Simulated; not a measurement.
**Sr3Ru: one candidate of a structure search**

Where does this trial cell of Sr3Ru go when cell and atoms are let free?

Computed with an electronic-structure code (DFT PBE, scalar-relativistic, plane waves, PAW, unless a step's input says otherwise).

2 further runs of the same task are left out: 1 that didn't finish, 1 set aside as unsound or not needed.

## 1. The system as given

The structure is cubic, space group Fm-3m (No. 225). Conventional cell: a = 7.616 Å, b = 7.616 Å, c = 7.616 Å, α = 90.00°, β = 90.00°, γ = 90.00°. Around Sr (site symmetry -43m) lie 4 Sr at 3.30 Å and 4 Ru at 3.30 Å. Around Sr (site symmetry m-3m) lie 8 Sr at 3.30 Å. Around Ru (site symmetry m-3m) lie 8 Sr at 3.30 Å.

Coordinates:

```cif
data_structure
_symmetry_space_group_name_H-M 'P 1'
_symmetry_Int_Tables_number 1
_cell_length_a 5.3856
_cell_length_b 5.3856
_cell_length_c 5.3856
_cell_angle_alpha 60.000
_cell_angle_beta 60.000
_cell_angle_gamma 60.000
_cell_volume 110.45
loop_
_atom_site_label
_atom_site_type_symbol
_atom_site_fract_x
_atom_site_fract_y
_atom_site_fract_z
_atom_site_occupancy
Sr1 Sr 0.75000 0.75000 0.75000 1
Sr2 Sr 0.25000 0.25000 0.25000 1
Sr3 Sr 0.50000 0.50000 0.50000 1
Ru1 Ru 0.00000 0.00000 0.00000 1
```

Recipe of the guess: species swapped into a database cell of Cs3Sb (Fm-3m, No. 225), with Sr on the Cs sites and Ru on the Sb sites. Its size is a rough estimate.

## 2. A first look at the guess

input.yaml reads:

```yaml
crystal:
  lattice:
    - [0.0, 3.80818595, 3.80818595]
    - [3.80818595, 0.0, 3.80818595]
    - [3.80818595, 3.80818595, 0.0]
  atoms:
    - { symbol: Sr, position: [0.75, 0.75, 0.75] }
    - { symbol: Sr, position: [0.25, 0.25, 0.25] }
    - { symbol: Sr, position: [0.5, 0.5, 0.5] }
    - { symbol: Ru, position: [0.0, 0.0, 0.0] }
basis:
  ecutwfc: 420
kpoints:
  mp_grid: { grid: [4, 4, 4] }
hamiltonian:
  xc: pbe
scf:
  occupations: { method: gaussian, width: 0.1 }
  lower_state_search: "off"
output:
  forces: true
  stress: true
  eigenvalues: true
```

Run with:

```
$ dft run input.yaml --threads 1 --pin off --max-ram 2048MiB --backend cpu --events-out ev --progress --plain --runs-dir out
```

Output, shortened:

```text
Warning: RAYON_NUM_THREADS=1 ignored (pool sized by the plan → 1); use --threads N
[...]
Pseudopotentials: kind: paw
Pseudopotential: Sr, paw, valence charge 10, recommended cutoff 420 eV (normal), Sr.paw
Pseudopotential: Ru, paw, valence charge 16, recommended cutoff 420 eV (normal), Ru.paw
Functional definition: PBE
[...]
Crystal: 4 atoms, lattice volume = 110.455 Å³
Basis set: ecut = 420 eV, 2109 PW (Γ), exchange–correlation on 72×72×72 points (8 copies of the dense FFT grid, shifted against one another)
Bands: 28, of which v1, the nominal top of the filled ones, is band 23 counted from 1 (22 counted from 0)
Symmetry: 48 space group operations
Space group: Fm-3m (ITA 225), of the structure as read, at distance tolerance 4.8e-5 Å
k-points: 8 of 64
[...]
SCF iter   1: F=—  HF=-16508.888519 eV  |F-HF|=—  |Δ(HF+E_count)|=         —  Δρ=5.93e-3  dr2=6.88e-2  ethr=1.77e-3  ⟨swp⟩=8.4  Hψ=1163  notcnv=0
[...]
SCF iter   7: F=-16508.885886 eV  HF=-16508.885886 eV  |F-HF|=3.92e-8  |Δ(HF+E_count)|=   1.50e-7  Δρ=4.32e-6  dr2=4.31e-8  ethr=2.17e-10  ⟨swp⟩=7.4  Hψ=1187  notcnv=0
[...]
SCF converged after 7 iterations
Free energy (F): -16508.885886 eV
[...]
E sigma→0 (E₀):  -16508.874675 eV
Entropy (-TS):   -0.022422 eV (-5.605 meV/atom)
Fermi energy:    10.992589 eV
[...]
--- Forces (eV/Å), atoms counted from 1 ---
  atom   1  Sr    -0.00000000     0.00000000     0.00000000
  atom   2  Sr    -0.00000000    -0.00000000     0.00000000
  atom   3  Sr    -0.00000000     0.00000000     0.00000000
  atom   4  Ru    -0.00000000     0.00000000     0.00000000
[...]
--- Stress (GPa, compression-positive) ---
        5.181413      -0.000000      -0.000000
       -0.000000       5.181413      -0.000000
        0.000000      -0.000000       5.181413
  P = ⅓ Tr σ = 5.1814 GPa (51.814 kbar)
--- Band table (eV; the first three rows and the last of 8) ---
[...]
```

It took 2.8 s on 1 thread of Arm Neoverse N1, shared host; peak memory 0.32 GiB.

Read-out: pressure 5.2 GPa, largest force 0.00 eV/Å, gap on this mesh none (metal). A guess like this is first relaxed loosely on the coarse mesh.

## 3. A loose first relaxation

input.yaml, as its differences from that of step 2:

```diff
@@ -23 +23,6 @@
   eigenvalues: true
+relax:
+  adjacent_minimum: "off"
+  f_tol: 0.04
+  max_steps: 70
+  cell: { stress_tol: 0.4 }
```

Run with:

```
$ dft run input.yaml --threads 1 --pin off --max-ram 2048MiB --backend cpu --events-out ev --progress --plain --runs-dir out
```

Output:

```text
Warning: RAYON_NUM_THREADS=1 ignored (pool sized by the plan → 1); use --threads N
Engine: dft, aarch64-unknown-linux-gnu
[... 4 set-up lines as earlier in the session ...]
  parameter kappa = 0.804
  parameter beta = 0.06672455060314922
  exchange = pbe_x(kappa = kappa, mu = beta*pi^2/3)
  correlation = pbe_c(beta = beta)
Crystal: 4 atoms, lattice volume = 110.455 Å³
Basis set: ecut = 420 eV, 2109 PW (Γ), exchange–correlation on 72×72×72 points (8 copies of the dense FFT grid, shifted against one another)
Bands: 28, of which v1, the nominal top of the filled ones, is band 23 counted from 1 (22 counted from 0)
[... 2 set-up lines as earlier in the session ...]
k-points: 8 of 64
Non-local potential: Sr, projectors of the file, l = 0: 3, l = 1: 2, l = 2: 2
Non-local potential: Ru, projectors of the file, l = 0: 3, l = 1: 2, l = 2: 2, l = 3: 1
PAW form: soft (Blöchl's): semilocal exchange-correlation on the pseudo side does not see the compensation charge
PAW one-centre angular grid: Sr, 110 points (default); XC on 64 Gauss nodes
PAW one-centre angular grid: Ru, 590 points (default); XC on 64 Gauss nodes
Initial density: superposition of atomic densities (neutral atoms: chi_scale 0, normalization atom), corrected by the library's trained network
Initial wavefunctions: pseudopotential atomic-orbital guess
Functional: x = pbe(κ = 0.804, μ = 0.2195149727645171), c = pbe(β = 0.06672455060314922)
SCF iter   1: F=—  HF=-16508.888519 eV  |F-HF|=—  |Δ(HF+E_count)|=         —  Δρ=5.93e-3  dr2=6.88e-2  ethr=1.77e-3  ⟨swp⟩=8.4  Hψ=1163  notcnv=0
preconditioner: auto → Resta (q_TF=auto, 2.358 Å⁻¹)  ε∞=3.9  [insulator: Δε(μ)=0.188 eV  Ē_g=11.746 eV  σ=0.100 eV  W_gap=0.74  n_scr=26 (ndim 8)  ℏωp=20.0 eV  f_vac=0.000  D(μ)=4.46/eV (n_scr^D=26)  ε∞_Penn≈3.9]
SCF iter   2: F=—  HF=-16508.885952 eV  |F-HF|=—  |Δ(HF+E_count)|=   2.57e-3  Δρ=2.11e-3  dr2=7.53e-3  ethr=1.50e-4  ⟨swp⟩=1.2  Hψ=292  notcnv=0  defer=1
SCF iter   3: F=—  HF=-16508.885852 eV  |F-HF|=—  |Δ(HF+E_count)|=   1.00e-4  Δρ=5.04e-4  dr2=4.03e-4  ethr=1.64e-5  ⟨swp⟩=2.0  Hψ=264  notcnv=0  defer=1
SCF iter   4: F=—  HF=-16508.885906 eV  |F-HF|=—  |Δ(HF+E_count)|=   5.43e-5  Δρ=3.42e-4  dr2=2.79e-4  ethr=8.77e-7  ⟨swp⟩=2.8  Hψ=384  notcnv=0  defer=1
SCF iter   5: F=—  HF=-16508.885890 eV  |F-HF|=—  |Δ(HF+E_count)|=   1.62e-5  Δρ=1.43e-4  dr2=4.70e-5  ethr=6.07e-7  ⟨swp⟩=1.1  Hψ=222  notcnv=0  defer=1
SCF iter   6: F=—  HF=-16508.885886 eV  |F-HF|=—  |Δ(HF+E_count)|=   4.01e-6  Δρ=4.15e-5  dr2=4.21e-6  ethr=1.02e-7  ⟨swp⟩=1.2  Hψ=223  notcnv=0  defer=1
SCF iter   7: F=-16508.885886 eV  HF=-16508.885886 eV  |F-HF|=3.92e-8  |Δ(HF+E_count)|=   1.50e-7  Δρ=4.32e-6  dr2=4.31e-8  ethr=2.17e-10  ⟨swp⟩=7.4  Hψ=1187  notcnv=0
SCF 1 converged in 7 iterations: F = -16508.885886 eV  dr2 = 4.31e-8
relax step   1: F+E_penalty+E_count = -16508.88588592 eV  Δ(F+E_penalty+E_count) = +0.000e0 eV  max|allowed force component| = 2.197e-17 eV/Å  Δτ_max = 0.0000 Å  P = +5.181 GPa  Ω = 110.455 Å³  (7 SCF iters, dr2 threshold 1.00e-7 eV, accepted)
Crystal: 4 atoms, lattice volume = 125.603 Å³
Basis set: ecut = 420 eV, 2445 PW (Γ), exchange–correlation on 72×72×72 points (8 copies of the dense FFT grid, shifted against one another)
Initial density: handed on by an earlier stage of this run
Initial wavefunctions: those handed on with the density
SCF iter   1: F=—  HF=-16509.417021 eV  |F-HF|=—  |Δ(HF+E_count)|=         —  Δρ=3.35e-2  dr2=3.42e0  ethr=3.10e-3  ⟨swp⟩=7.2  Hψ=973  notcnv=0
preconditioner: auto → Resta (q_TF=auto, 2.308 Å⁻¹)  ε∞=3.6  [insulator: Δε(μ)=0.378 eV  Ē_g=11.669 eV  σ=0.100 eV  W_gap=0.73  n_scr=26 (ndim 8)  ℏωp=18.7 eV  f_vac=0.000  D(μ)=2.80/eV (n_scr^D=14)  ε∞_Penn≈3.6]
SCF iter   2: F=—  HF=-16509.147426 eV  |F-HF|=—  |Δ(HF+E_count)|=   2.70e-1  Δρ=5.17e-3  dr2=6.63e-2  ethr=3.10e-3  ⟨swp⟩=2.0  Hψ=321  notcnv=0  defer=1
SCF iter   3: F=—  HF=-16509.144466 eV  |F-HF|=—  |Δ(HF+E_count)|=   2.96e-3  Δρ=1.81e-3  dr2=2.31e-3  ethr=1.44e-4  ⟨swp⟩=2.0  Hψ=257  notcnv=0  defer=4
SCF iter   4: F=—  HF=-16509.145063 eV  |F-HF|=—  |Δ(HF+E_count)|=   5.97e-4  Δρ=5.04e-4  dr2=5.80e-4  ethr=5.03e-6  ⟨swp⟩=2.0  Hψ=402  notcnv=0  defer=4
SCF iter   5: F=—  HF=-16509.145088 eV  |F-HF|=—  |Δ(HF+E_count)|=   2.42e-5  Δρ=3.51e-4  dr2=3.66e-4  ethr=1.26e-6  ⟨swp⟩=2.0  Hψ=264  notcnv=0  defer=4
SCF iter   6: F=—  HF=-16509.145062 eV  |F-HF|=—  |Δ(HF+E_count)|=   2.59e-5  Δρ=1.23e-4  dr2=4.16e-5  ethr=7.95e-7  ⟨swp⟩=1.4  Hψ=227  notcnv=0  defer=4
SCF iter   7: F=—  HF=-16509.145058 eV  |F-HF|=—  |Δ(HF+E_count)|=   3.50e-6  Δρ=3.91e-5  dr2=4.09e-6  ethr=9.04e-8  ⟨swp⟩=1.8  Hψ=228  notcnv=0  defer=4
SCF iter   8: F=-16509.145058 eV  HF=-16509.145058 eV  |F-HF|=6.53e-9  |Δ(HF+E_count)|=   3.29e-7  Δρ=2.09e-6  dr2=7.54e-9  ethr=8.70e-10  ⟨swp⟩=7.6  Hψ=1122  notcnv=0
SCF 2 converged in 8 iterations: F = -16509.145058 eV  dr2 = 7.54e-9
relax step   2: F+E_penalty+E_count = -16509.14505796 eV  Δ(F+E_penalty+E_count) = -2.592e-1 eV  max|allowed force component| = 9.483e-17 eV/Å  Δτ_max = 0.0000 Å  P = +0.703 GPa  Ω = 125.603 Å³  energy of the carried Pulay correction = -9.796e-4 eV  (8 SCF iters, dr2 threshold 4.00e-7 eV, accepted)
Crystal: 4 atoms, lattice volume = 128.362 Å³
Basis set: ecut = 420 eV, 2565 PW (Γ), exchange–correlation on 72×72×72 points (8 copies of the dense FFT grid, shifted against one another)
iter 1 solved again at ethr=2.00e-4 eV; its pass at ethr=3.10e-3 eV (dr2=9.19e-2 eV) is discarded
SCF iter   1: F=—  HF=-16509.158940 eV  |F-HF|=—  |Δ(HF+E_count)|=         —  Δρ=5.59e-3  dr2=9.88e-2  ethr=2.00e-4  ⟨swp⟩=1.0  Hψ=1159  notcnv=0
preconditioner: auto → Resta (q_TF=auto, 2.299 Å⁻¹)  ε∞=30.9  [insulator: Δε(μ)=0.241 eV  Ē_g=2.241 eV  σ=0.100 eV  W_gap=0.58  n_scr=26 (ndim 8)  ℏωp=12.3 eV  f_vac=0.000  D(μ)=2.11/eV (n_scr^D=14)  ε∞_Penn≈30.9]
SCF iter   2: F=—  HF=-16509.152067 eV  |F-HF|=—  |Δ(HF+E_count)|=   6.87e-3  Δρ=1.19e-3  dr2=4.75e-3  ethr=2.00e-4  ⟨swp⟩=2.0  Hψ=239  notcnv=0
SCF iter   3: F=—  HF=-16509.151725 eV  |F-HF|=—  |Δ(HF+E_count)|=   3.42e-4  Δρ=2.96e-4  dr2=9.44e-5  ethr=1.03e-5  ⟨swp⟩=2.0  Hψ=243  notcnv=0
SCF iter   4: F=—  HF=-16509.151754 eV  |F-HF|=—  |Δ(HF+E_count)|=   2.85e-5  Δρ=5.09e-5  dr2=4.64e-6  ethr=2.05e-7  ⟨swp⟩=2.0  Hψ=408  notcnv=0
SCF iter   5: F=—  HF=-16509.151754 eV  |F-HF|=—  |Δ(HF+E_count)|=   4.65e-7  Δρ=2.52e-5  dr2=1.54e-6  ethr=1.01e-8  ⟨swp⟩=2.0  Hψ=278  notcnv=0
SCF iter   6: F=-16509.151754 eV  HF=-16509.151754 eV  |F-HF|=1.70e-8  |Δ(HF+E_count)|=   1.05e-7  Δρ=6.77e-6  dr2=5.11e-8  ethr=8.70e-10  ⟨swp⟩=5.8  Hψ=1089  notcnv=0
SCF 3 converged in 6 iterations: F = -16509.151754 eV  dr2 = 5.11e-8
relax step   3: F+E_penalty+E_count = -16509.15175414 eV  Δ(F+E_penalty+E_count) = -6.696e-3 eV  max|allowed force component| = 1.064e-16 eV/Å  Δτ_max = 0.0000 Å  P = +0.103 GPa  Ω = 128.362 Å³  energy of the carried Pulay correction = -1.145e-3 eV  (6 SCF iters, dr2 threshold 4.00e-7 eV, accepted)
Basis set: ecut = 420 eV, 2565 PW (Γ), exchange–correlation on 80×80×80 points (8 copies of the dense FFT grid, shifted against one another)
Initial wavefunctions: pseudopotential atomic-orbital guess (no wavefunctions were taken with the density)
iter 1 solved again at ethr=3.65e-6 eV; its pass at ethr=3.10e-3 eV (dr2=1.68e-3 eV) is discarded
SCF iter   1: F=—  HF=-16509.152698 eV  |F-HF|=—  |Δ(HF+E_count)|=         —  Δρ=3.02e-4  dr2=4.96e-6  ethr=3.65e-6  ⟨swp⟩=3.0  Hψ=1770  notcnv=0
eigensolver tolerance schedule: the retry pair's looser diagonalisation over-reported the residual by 337.30 of it (diagonalisation noise at 0.66 of the residual, at the tolerance the schedule requests for it); recorded, not acted on — ethr = c·dr2/N_el stays at c = 1.0e-1
preconditioner: auto → Resta (q_TF=auto, 2.299 Å⁻¹)  ε∞=31.9  [insulator: Δε(μ)=0.199 eV  Ē_g=2.205 eV  σ=0.100 eV  W_gap=0.57  n_scr=26 (ndim 8)  ℏωp=12.3 eV  f_vac=0.000  D(μ)=2.15/eV (n_scr^D=14)  ε∞_Penn≈31.9]
SCF iter   2: F=—  HF=-16509.153167 eV  |F-HF|=—  |Δ(HF+E_count)|=   4.69e-4  Δρ=1.52e-4  dr2=1.29e-6  ethr=1.08e-8  ⟨swp⟩=2.5  Hψ=414  notcnv=0
SCF iter   3: F=—  HF=-16509.153322 eV  |F-HF|=—  |Δ(HF+E_count)|=   1.55e-4  Δρ=2.45e-5  dr2=1.03e-7  ethr=2.81e-9  ⟨swp⟩=2.0  Hψ=280  notcnv=0
SCF iter   4: F=—  HF=-16509.153325 eV  |F-HF|=—  |Δ(HF+E_count)|=   3.56e-6  Δρ=1.99e-6  dr2=7.19e-9  ethr=2.23e-10  ⟨swp⟩=2.2  Hψ=312  notcnv=0
iter 5 did not close the SCF: its close was put off for the readings that it lacked (scf_convergence_deferred on its scf_iter line)
SCF iter   5: F=-16509.153325 eV  HF=-16509.153325 eV  |F-HF|=4.73e-10  |Δ(HF+E_count)|=   1.59e-9  Δρ=4.37e-7  dr2=5.85e-10  ethr=1.56e-11  ⟨swp⟩=2.0  Hψ=270  notcnv=0
SCF iter   6: F=-16509.153325 eV  HF=-16509.153325 eV  |F-HF|=4.73e-11  |Δ(HF+E_count)|=  3.64e-11  Δρ=1.83e-7  dr2=6.58e-11  ethr=1.27e-12  ⟨swp⟩=3.1  Hψ=806  notcnv=0
SCF 4 converged in 6 iterations: F = -16509.153325 eV  dr2 = 6.58e-11
relax step   4: F+E_penalty+E_count = -16509.15332531 eV  Δ(F+E_penalty+E_count) = -1.571e-3 eV  max|allowed force component| = 9.599e-17 eV/Å  Δτ_max = 0.0000 Å  P = +0.123 GPa  Ω = 128.362 Å³  stress off target by 1.23e-1 GPa  SCF on the basis re-selected at this cell (its energy is not comparable with the rows above)  (6 SCF iters)
basis re-selected at this cell: Δ(F+E_penalty+E_count) = -1.571e-3 eV, ΔP = +0.020 GPa vs the last step (what re-selecting the basis moved, of the pressure what is left beyond the Pulay correction that the steps carried, after the strain that the cell walked since its last selection, with what the two solves' SCF thresholds leave and, on support functions, any second-order correction that the steps lacked; it is no measure of the basis error at this ecutwfc). The dense FFT grid was sized anew with the basis: this SCF ran on 40×40×40 points, the steps before it on 36×36×36, so part of this shift can come from that change (see relax.cell in the input reference). This SCF's stress stands 1.23e-1 GPa from its target on what of the cell is left free (relax.cell.stress_tol is 4.00e-1 GPa) and its largest allowed force component is 9.60e-17 eV/Å (relax.f_tol is 4.00e-2 eV/Å): within both
SCF converged after 6 iterations
Free energy (F): -16509.153325 eV
Harris-Foulkes:  -16509.153325 eV  (|F-HF|=4.73e-11)
Internal energy: -16509.142567 eV  (E = F + TS)
E sigma→0 (E₀):  -16509.147946 eV
Entropy (-TS):   -0.010758 eV (-2.689 meV/atom)
Fermi energy:    9.187131 eV
--- Per-component energies (eV) ---
  E_band       = -519.060987
  E_kinetic    = 1248.489323
  E_local      = -4159.433643  (includes V_loc(G=0)·N_el)
  E_nonlocal   = 954.649250
  E_hartree    = 1251.800299
  E_xc         = -706.811661
  E_vxc        = -720.324175  (∫ρ·V_xc dr)
  E_paw        = -11546.397885  (= ΣΔE_a)
  E_vpaw       = -346.042566  (= ΣTr[D̂ρ^β])
  E_aug_tail   = -0.000181  (compensation charges beyond the density's cutoff)
  E_ewald      = -3551.438071
  E_smearing   = -0.010758  (= −TS)
  E_closure    = 0.000000  (closes the sum)
  Σ components = -16509.153325   (vs F -16509.153325, Δ=0.00e0)
--- Forces (eV/Å), atoms counted from 1 ---
  atom   1  Sr    -0.00000000    -0.00000000    -0.00000000
  atom   2  Sr     0.00000000     0.00000000     0.00000000
  atom   3  Sr     0.00000000    -0.00000000    -0.00000000
  atom   4  Ru    -0.00000000    -0.00000000     0.00000000
  max |Σ_I F_I| component: 1.85e-17 eV/Å
--- Stress (GPa, compression-positive) ---
        0.123419       0.000000       0.000000
        0.000000       0.123419      -0.000000
        0.000000      -0.000000       0.123419
  P = ⅓ Tr σ = 0.1234 GPa (1.234 kbar)
--- Band table (eV; the first three rows and the last of 8) ---
  k-point 0: bands = ["-62.0682", "-32.0749", "-32.0749", "-32.0749", "-27.2126", "-26.2930", "-26.2661", "-9.3313", "-9.3313", "-9.3313", "-8.4578", "-8.4578", "-8.4578", "-8.2164", "-8.2164", "-8.2164", "5.0681", "7.8109", "7.8109", "8.5379", "8.5379", "8.5379", "9.7911", "9.7911", "9.7911", "10.8514", "10.8514", "11.1330"]
  k-point 1: bands = ["-62.0682", "-32.0750", "-32.0749", "-32.0749", "-27.2095", "-26.2912", "-26.2713", "-9.3493", "-9.3493", "-9.3398", "-8.4191", "-8.4191", "-8.3788", "-8.2959", "-8.2363", "-8.2363", "5.6832", "8.0762", "8.0762", "8.3599", "8.5496", "8.5496", "8.9550", "9.5807", "9.5807", "10.8196", "10.8196", "10.8975"]
  k-point 2: bands = ["-62.0682", "-32.0750", "-32.0749", "-32.0749", "-27.2064", "-26.2845", "-26.2816", "-9.3664", "-9.3664", "-9.3399", "-8.3753", "-8.3712", "-8.3712", "-8.3071", "-8.2663", "-8.2663", "7.0211", "7.3660", "8.4088", "8.4088", "8.4848", "8.5969", "8.5969", "9.3723", "9.3723", "10.2146", "10.5642", "10.5642"]
  k-point 7: bands = ["-62.0682", "-32.0750", "-32.0750", "-32.0749", "-27.2043", "-26.2841", "-26.2841", "-9.4149", "-9.3442", "-9.3442", "-8.4910", "-8.3376", "-8.2946", "-8.2946", "-8.2526", "-8.2506", "7.3919", "7.7656", "7.8174", "7.8174", "8.5838", "8.6515", "9.1730", "9.1730", "9.6340", "10.6700", "10.6700", "10.7225"]
--- Relaxed structure (3 steps of the walk, 3 accepted, 1 SCFs on fresh bases) ---
  F+E_penalty+E_count = -16509.15332531 eV   max|allowed force component| = 9.599e-17 eV/Å   (the final SCF, on the basis selected at the relaxed cell)
  cell:  # Å, volume = 128.3622 Å³
    - [-1.853441576965771e-33, 4.003769120675092, 4.003769120675092]
    - [4.003769120675092, 3.8215290246716945e-35, 4.003769120675092]
    - [4.003769120675092, 4.003769120675092, 7.579365898932191e-34]
  atoms:
    - { symbol: Sr, position: [0.75, 0.75, 0.75] }
    - { symbol: Sr, position: [0.25, 0.25, 0.25] }
    - { symbol: Sr, position: [0.5, 0.5, 0.5] }
    - { symbol: Ru, position: [-1.4632049908324102e-34, 2.074300504555397e-34, 1.6765616141581081e-34] }
```

Wall time 12 s (1 thread of Arm Neoverse N1, shared host); peak memory 0.36 GiB.

The steps of the relaxation:

| step | E - E(step 1) (eV/cell) | largest force component (eV/Å) | pressure (GPa) | volume (Å³) |
| --- | --- | --- | --- | --- |
| 1 | 0.0000 | 0.0000 | 5.18 | 110.45 |
| 2 | -0.2592 | 0.0000 | 0.70 | 125.60 |
| 3 | -0.2659 | 0.0000 | 0.10 | 128.36 |
| 4 | -0.2674 | 0.0000 | 0.12 | 128.36 |

Step 1 is the start. Step 4 repeats the geometry before it on a plane-wave basis chosen anew for that cell, so its energy need not be comparable with the rows above.

Lengths and angles in the start's conventional setting:

|  | before | after | change |
| --- | --- | --- | --- |
| a (Å) | 7.616 | 8.008 | +5.1 % |
| b (Å) | 7.616 | 8.008 | +5.1 % |
| c (Å) | 7.616 | 8.008 | +5.1 % |
| volume (Å³/atom) | 27.61 | 32.09 | +16.2 % |
| shortest distance (Å) | 3.298 | 3.467 | +5.1 % |
| space group (0.01 Å) | Fm-3m | Fm-3m | same |

The run keeps the 48 symmetry operations of the start, so it could not have lowered the symmetry.

(Continued in part 2 of 2.)
